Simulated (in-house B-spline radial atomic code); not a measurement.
# Cm⁵⁹⁺: excited configurations

Aim: the energies of several excited configurations of Cm⁵⁹⁺ above a reference configuration, each from its own self-consistent run.

Program: in-house B-spline radial atomic code version 1. Level of theory: Dirac-Hartree-Fock, average of configuration, Fermi nucleus, basis-set limit. These are calculated values, not measurements, unless marked.

## Step 1: The atom as given

| Property | Result |
| --- | --- |
| element | curium (Z = 96) |
| charge | +59 |
| electrons | 37 |
| configuration | [Kr] 4d1 |
| Hamiltonian | Dirac-Coulomb |
| nucleus | Fermi, rms radius 5.815 fm |

The outer shells:

[Kr] 4d1
```
[Kr] core
4d [↑ ][  ][  ][  ][  ]
```

The boxes draw the filling by Hund's rule, which heavy ions in jj coupling don't follow; these runs average over all states of the configuration.

Input settings:

```ini
Z = 96
electrons = 37.0
configuration = [Kr] 4d1
hamiltonian = dirac
method = hf
spin_polarised = False
nucleus = fermi
rms_radius = 5.815319278795736
mass_number = 247
atomic_mass = 247.070352678
speed_of_light = 137.035999084
```

This reference run was done before. Its total energy is -28523.342856 hartree, and its levels are (the highest eight at most):

```
orbital  occupation  energy (eV)  <r> (bohr)
  3p3/2           4     -8146.17      0.1453
  3d3/2           4     -7561.78      0.1250
  3d5/2           6     -7332.73      0.1303
  4s1/2           2     -4576.77      0.2738
  4p1/2           2     -4392.46      0.2688
  4p3/2           4     -4006.57      0.2950
  4d3/2         0.4     -3762.24      0.2812
  4d5/2         0.6     -3685.49      0.2883
```

## Step 2: Configuration [Ar] 3d9 4s2 4p6 4d1 7d1

Settings: those of step 1 with these lines changed.

```diff
@@ -2,3 +2,3 @@
 electrons = 37.0
-configuration = [Kr] 4d1
+configuration = [Ar] 3d9 4s2 4p6 4d1 7d1
 hamiltonian = dirac
```

Results of the run (chosen fields of its result record, rounded):

```text
{
  "status": "converged",
  "iterations": 12,
  "energy [hartree]": {"total": -28291.3178916, "kinetic": 36149.5364137, "nuclear": -68956.1365099, "coulomb": 4869.54187588, "exact_exchange": -354.259671241},
  "breit [hartree]": {"gaunt": 46.75661, "retardation": -4.770147, "frequency_dependence": -1.246004},
  "qed [hartree]": {"self_energy": 40.9179, "uehling": -10.91556, "wichmann_kroll": 0.608922},
  "recoil [hartree]": 0.03746333,
  "total_with_corrections [hartree]": -28219.9286988,
  "orbitals [hartree, bohr; first row names the columns]": [
    ["name", "occ", "eps", "<r>"],
    ["1s1/2", 2.0, -4880.6552, 0.012807],
    ["2s1/2", 2.0, -1040.41, 0.052802],
    ["2p1/2", 2.0, -1008.6329, 0.042538],
    ["2p3/2", 4.0, -833.8639, 0.053226],
    ["3s1/2", 2.0, -360.71543, 0.13552],
    ["3p1/2", 2.0, -346.71076, 0.12686],
    ["3p3/2", 4.0, -303.88537, 0.14465],
    ["3d3/2", 3.6, -283.07305, 0.12435],
    ["3d5/2", 5.4, -274.55757, 0.12955],
    ["4s1/2", 2.0, -170.92245, 0.27196],
    ["4p1/2", 2.0, -164.21059, 0.26677],
    ["4p3/2", 4.0, -149.77062, 0.29261],
    ["4d3/2", 0.4, -140.37015, 0.27974],
    ["4d5/2", 0.6, -137.45805, 0.28691],
    ["7d3/2", 0.4, -41.392739, 1.0533],
    ["7d5/2", 0.6, -40.979245, 1.0651]
  ],
  "sum_r [bohr^k]": {"-1": 718.4999, "1": 6.272118, "2": 2.44786},
  "energy_minus_base [hartree]": 232.024964,
  "energy_minus_base_with_corrections [hartree]": 231.707712
}
```

Run time: 0.8 s. Hardware: 1 thread, shared host.

energy_minus_base is the energy less that of the reference run.

Radial density 4πr²n(r) and radial functions P(r) = rR(r):

```
r (bohr)      4πr²n   3d5/2    4d5/2    7d5/2
 0.00136      42.06  0.0002   0.0001   0.0000
 0.00206      66.75  0.0006   0.0004   0.0001
 0.00313      98.94  0.0019   0.0013   0.0005
 0.00474      131.8  0.0060   0.0042   0.0014
 0.00719      151.7  0.0187   0.0132   0.0045
  0.0109      147.0  0.0562   0.0396   0.0134
  0.0166      133.6  0.1614   0.1132   0.0382
  0.0251      153.9  0.4182   0.2902   0.0971
  0.0381      185.1  0.9648   0.6530   0.2139
  0.0578      150.2  1.8507   1.1745   0.3639
  0.0877      147.2  2.7182   1.4192   0.3620
   0.133      145.3  2.7074   0.5184  -0.0731
   0.202      61.53  1.5258  -1.4307  -0.5099
   0.306      44.12  0.3753  -2.0769   0.3539
   0.464      5.965  0.0268  -0.8342   0.5587
   0.704     0.8366  0.0003  -0.1541  -0.8928
    1.07      1.350  0.0000   0.0892   1.1412
    1.62     0.2329  0.0000   0.0388   0.4923
    2.46  5.496e-05  0.0000   0.0006   0.0077
    3.73  2.310e-11  0.0000   0.0000   0.0000
```

On the record's full grid the radial density has clear maxima near r = 0.0089, 0.038, 0.11, 1.1 bohr.

## Step 3: Configuration [Ar] 3d9 4s2 4p6 4d1 5s1

Settings: those of step 2 with these lines changed.

```diff
@@ -2,3 +2,3 @@
 electrons = 37.0
-configuration = [Ar] 3d9 4s2 4p6 4d1 7d1
+configuration = [Ar] 3d9 4s2 4p6 4d1 5s1
 hamiltonian = dirac
```

Result record:

```text
{
  "status": "converged",
  "iterations": 8,
  "energy [hartree]": {"total": -28348.4528468, "kinetic": 36228.9765784, "nuclear": -69138.1778591, "coulomb": 4915.83577055, "exact_exchange": -355.087336674},
  "breit [hartree]": {"gaunt": 46.83811, "retardation": -4.780611, "frequency_dependence": -1.244181},
  "qed [hartree]": {"self_energy": 41.00764, "uehling": -10.94029, "wichmann_kroll": 0.6102106},
  "recoil [hartree]": 0.03753747,
  "total_with_corrections [hartree]": -28276.9244268,
  "orbitals [hartree, bohr; first row names the columns]": [
    ["name", "occ", "eps", "<r>"],
    ["1s1/2", 2.0, -4879.084, 0.012808],
    ["2s1/2", 2.0, -1039.0334, 0.052803],
    ["2p1/2", 2.0, -1007.1969, 0.042541],
    ["2p3/2", 4.0, -832.46082, 0.05323],
    ["3s1/2", 2.0, -359.48178, 0.13553],
    ["3p1/2", 2.0, -345.43237, 0.12689],
    ["3p3/2", 4.0, -302.63091, 0.14469],
    ["3d3/2", 3.6, -281.78682, 0.12439],
    ["3d5/2", 5.4, -273.27847, 0.1296],
    ["4s1/2", 2.0, -169.89633, 0.27213],
    ["4p1/2", 2.0, -163.1252, 0.26702],
    ["4p3/2", 4.0, -148.72035, 0.29302],
    ["4d3/2", 0.4, -139.85864, 0.27886],
    ["4d5/2", 0.6, -136.98086, 0.28589],
    ["5s1/2", 1.0, -97.687888, 0.46325]
  ],
  "sum_r [bohr^k]": {"-1": 720.3967, "1": 5.677181, "2": 1.423765},
  "energy_minus_base [hartree]": 174.890009,
  "energy_minus_base_with_corrections [hartree]": 174.711984
}
```

Run time: 0.47 s. Hardware: 1 thread, shared host.

## Step 4: Run with [Ar] 3d10 4s2 4p5 4d2

Settings: those of step 3 with these lines changed.

```diff
@@ -2,3 +2,3 @@
 electrons = 37.0
-configuration = [Ar] 3d9 4s2 4p6 4d1 5s1
+configuration = [Ar] 3d10 4s2 4p5 4d2
 hamiltonian = dirac
```

Result record:

```text
{
  "status": "converged",
  "iterations": 8,
  "energy [hartree]": {"total": -28507.8353156, "kinetic": 36346.1370246, "nuclear": -69542.0530306, "coulomb": 5051.21810875, "exact_exchange": -363.137418348},
  "breit [hartree]": {"gaunt": 47.00679, "retardation": -4.800998, "frequency_dependence": -1.235111},
  "qed [hartree]": {"self_energy": 40.86453, "uehling": -10.90516, "wichmann_kroll": 0.6082821},
  "recoil [hartree]": 0.03746316,
  "total_with_corrections [hartree]": -28436.259517,
  "orbitals [hartree, bohr; first row names the columns]": [
    ["name", "occ", "eps", "<r>"],
    ["1s1/2", 2.0, -4874.2708, 0.012807],
    ["2s1/2", 2.0, -1033.875, 0.052822],
    ["2p1/2", 2.0, -1002.0578, 0.042557],
    ["2p3/2", 4.0, -827.36304, 0.053266],
    ["3s1/2", 2.0, -355.91244, 0.13597],
    ["3p1/2", 2.0, -341.77589, 0.12744],
    ["3p3/2", 4.0, -299.31005, 0.14544],
    ["3d3/2", 4.0, -277.87168, 0.12505],
    ["3d5/2", 6.0, -269.45628, 0.13031],
    ["4s1/2", 2.0, -168.00214, 0.27383],
    ["4p1/2", 1.6667, -161.46977, 0.26871],
    ["4p3/2", 3.3333, -147.30434, 0.29477],
    ["4d3/2", 0.8, -138.14973, 0.28127],
    ["4d5/2", 1.2, -135.3325, 0.2883]
  ],
  "sum_r [bohr^k]": {"-1": 724.603, "1": 5.369076, "2": 1.217004},
  "energy_minus_base [hartree]": 15.5075399,
  "energy_minus_base_with_corrections [hartree]": 15.3768934
}
```

It took 0.44 s on 1 thread, shared host.

## Step 5: Configuration [Kr] 5p1

Settings: those of step 4 with these lines changed.

```diff
@@ -2,3 +2,3 @@
 electrons = 37.0
-configuration = [Ar] 3d10 4s2 4p5 4d2
+configuration = [Kr] 5p1
 hamiltonian = dirac
```

Result record:

```text
{
  "status": "converged",
  "iterations": 8,
  "energy [hartree]": {"total": -28476.9948133, "kinetic": 36341.7955794, "nuclear": -69461.3514114, "coulomb": 5007.25145699, "exact_exchange": -364.690438308},
  "breit [hartree]": {"gaunt": 47.12724, "retardation": -4.813128, "frequency_dependence": -1.250513},
  "qed [hartree]": {"self_energy": 40.91389, "uehling": -10.91214, "wichmann_kroll": 0.6087594},
  "recoil [hartree]": 0.03750998,
  "total_with_corrections [hartree]": -28405.2831982,
  "orbitals [hartree, bohr; first row names the columns]": [
    ["name", "occ", "eps", "<r>"],
    ["1s1/2", 2.0, -4875.3714, 0.012808],
    ["2s1/2", 2.0, -1035.4258, 0.052823],
    ["2p1/2", 2.0, -1003.5738, 0.042556],
    ["2p3/2", 4.0, -828.923, 0.05326],
    ["3s1/2", 2.0, -357.28535, 0.13588],
    ["3p1/2", 2.0, -343.20076, 0.12724],
    ["3p3/2", 4.0, -300.66767, 0.14513],
    ["3d3/2", 4.0, -279.23277, 0.12495],
    ["3d5/2", 6.0, -270.79956, 0.13019],
    ["4s1/2", 2.0, -169.02411, 0.27321],
    ["4p1/2", 2.0, -162.23869, 0.26816],
    ["4p3/2", 4.0, -147.97777, 0.29422],
    ["5p1/2", 0.33333, -94.368147, 0.46371],
    ["5p3/2", 0.66667, -88.103578, 0.49801]
  ],
  "sum_r [bohr^k]": {"-1": 723.7625, "1": 5.563289, "2": 1.385562},
  "energy_minus_base [hartree]": 46.3480423,
  "energy_minus_base_with_corrections [hartree]": 46.3532122
}
```

Run time: 0.41 s. Hardware: 1 thread, shared host.

## Step 6: Configuration [Ar] 3d9 4s2 4p6 4d1 5f1

Settings: those of step 5 with these lines changed.

```diff
@@ -2,3 +2,3 @@
 electrons = 37.0
-configuration = [Kr] 5p1
+configuration = [Ar] 3d9 4s2 4p6 4d1 5f1
 hamiltonian = dirac
```

Result record:

```text
{
  "status": "converged",
  "iterations": 8,
  "energy [hartree]": {"total": -28328.4640204, "kinetic": 36185.7834833, "nuclear": -69072.7425284, "coulomb": 4913.16443412, "exact_exchange": -354.669409437},
  "breit [hartree]": {"gaunt": 46.75585, "retardation": -4.771345, "frequency_dependence": -1.245525},
  "qed [hartree]": {"self_energy": 40.91504, "uehling": -10.91516, "wichmann_kroll": 0.6088994},
  "recoil [hartree]": 0.0375156,
  "total_with_corrections [hartree]": -28257.0787372,
  "orbitals [hartree, bohr; first row names the columns]": [
    ["name", "occ", "eps", "<r>"],
    ["1s1/2", 2.0, -4879.4322, 0.012807],
    ["2s1/2", 2.0, -1039.1454, 0.052801],
    ["2p1/2", 2.0, -1007.3786, 0.042537],
    ["2p3/2", 4.0, -832.59847, 0.053225],
    ["3s1/2", 2.0, -359.46332, 0.13555],
    ["3p1/2", 2.0, -345.45482, 0.12689],
    ["3p3/2", 4.0, -302.64877, 0.14469],
    ["3d3/2", 3.6, -281.81945, 0.12439],
    ["3d5/2", 5.4, -273.30725, 0.12959],
    ["4s1/2", 2.0, -169.85874, 0.27222],
    ["4p1/2", 2.0, -163.14126, 0.26705],
    ["4p3/2", 4.0, -148.73971, 0.29298],
    ["4d3/2", 0.4, -139.8914, 0.27889],
    ["4d5/2", 0.6, -137.0135, 0.28591],
    ["5f5/2", 0.42857, -77.939171, 0.4761],
    ["5f7/2", 0.57143, -77.518588, 0.47953]
  ],
  "sum_r [bohr^k]": {"-1": 719.7145, "1": 5.691989, "2": 1.443648},
  "energy_minus_base [hartree]": 194.878835,
  "energy_minus_base_with_corrections [hartree]": 194.557673
}
```

Wall time 0.61 s (1 thread, shared host).

## Step 7: All configurations in order

| net move | configuration | energy above the reference (eV) | with Breit, QED, recoil (eV) | largest <r> (bohr) |
| --- | --- | --- | --- | --- |
| 4p → 4d | [Ar] 3d10 4s2 4p5 4d2 | 421.98 | 418.43 | 0.295 |
| 4d → 5p | [Kr] 5p1 | 1261.19 | 1261.34 | 0.498 |
| 3d → 5s | [Ar] 3d9 4s2 4p6 4d1 5s1 | 4759.00 | 4754.16 | 0.463 |
| 3d → 5f | [Ar] 3d9 4s2 4p6 4d1 5f1 | 5302.92 | 5294.18 | 0.480 |
| 3d → 7d | [Ar] 3d9 4s2 4p6 4d1 7d1 | 6313.72 | 6305.09 | 1.07 |

Quantum defects of the promoted electron, δ = n − ζ/√(−2ε) with ζ = 60 and ε its orbital energy in hartree:

| promotion | δ |
| --- | --- |
| 4d → 5p | 0.533 |
| 3d → 5s | 0.707 |
| 3d → 5f | 0.187 |
| 3d → 7d | 0.386 |

The lowest of them is 4p → 4d at 421.98 eV and the highest 3d → 7d at 6313.72 eV. Koopmans' estimate of the ionisation threshold is 3685.49 eV; 3 configurations exceed it by over 2 % and could autoionise. Of those tabulated, the defect is largest for 5s (0.71) and least for 5f (0.19); at this charge much of the defect is relativistic. Two partly filled shells share a symmetry and can mix in the average, which may lower the energy, for: 3d → 5s; 3d → 5f; 3d → 7d. These are averages over configurations, without correlation, not spectroscopic levels.
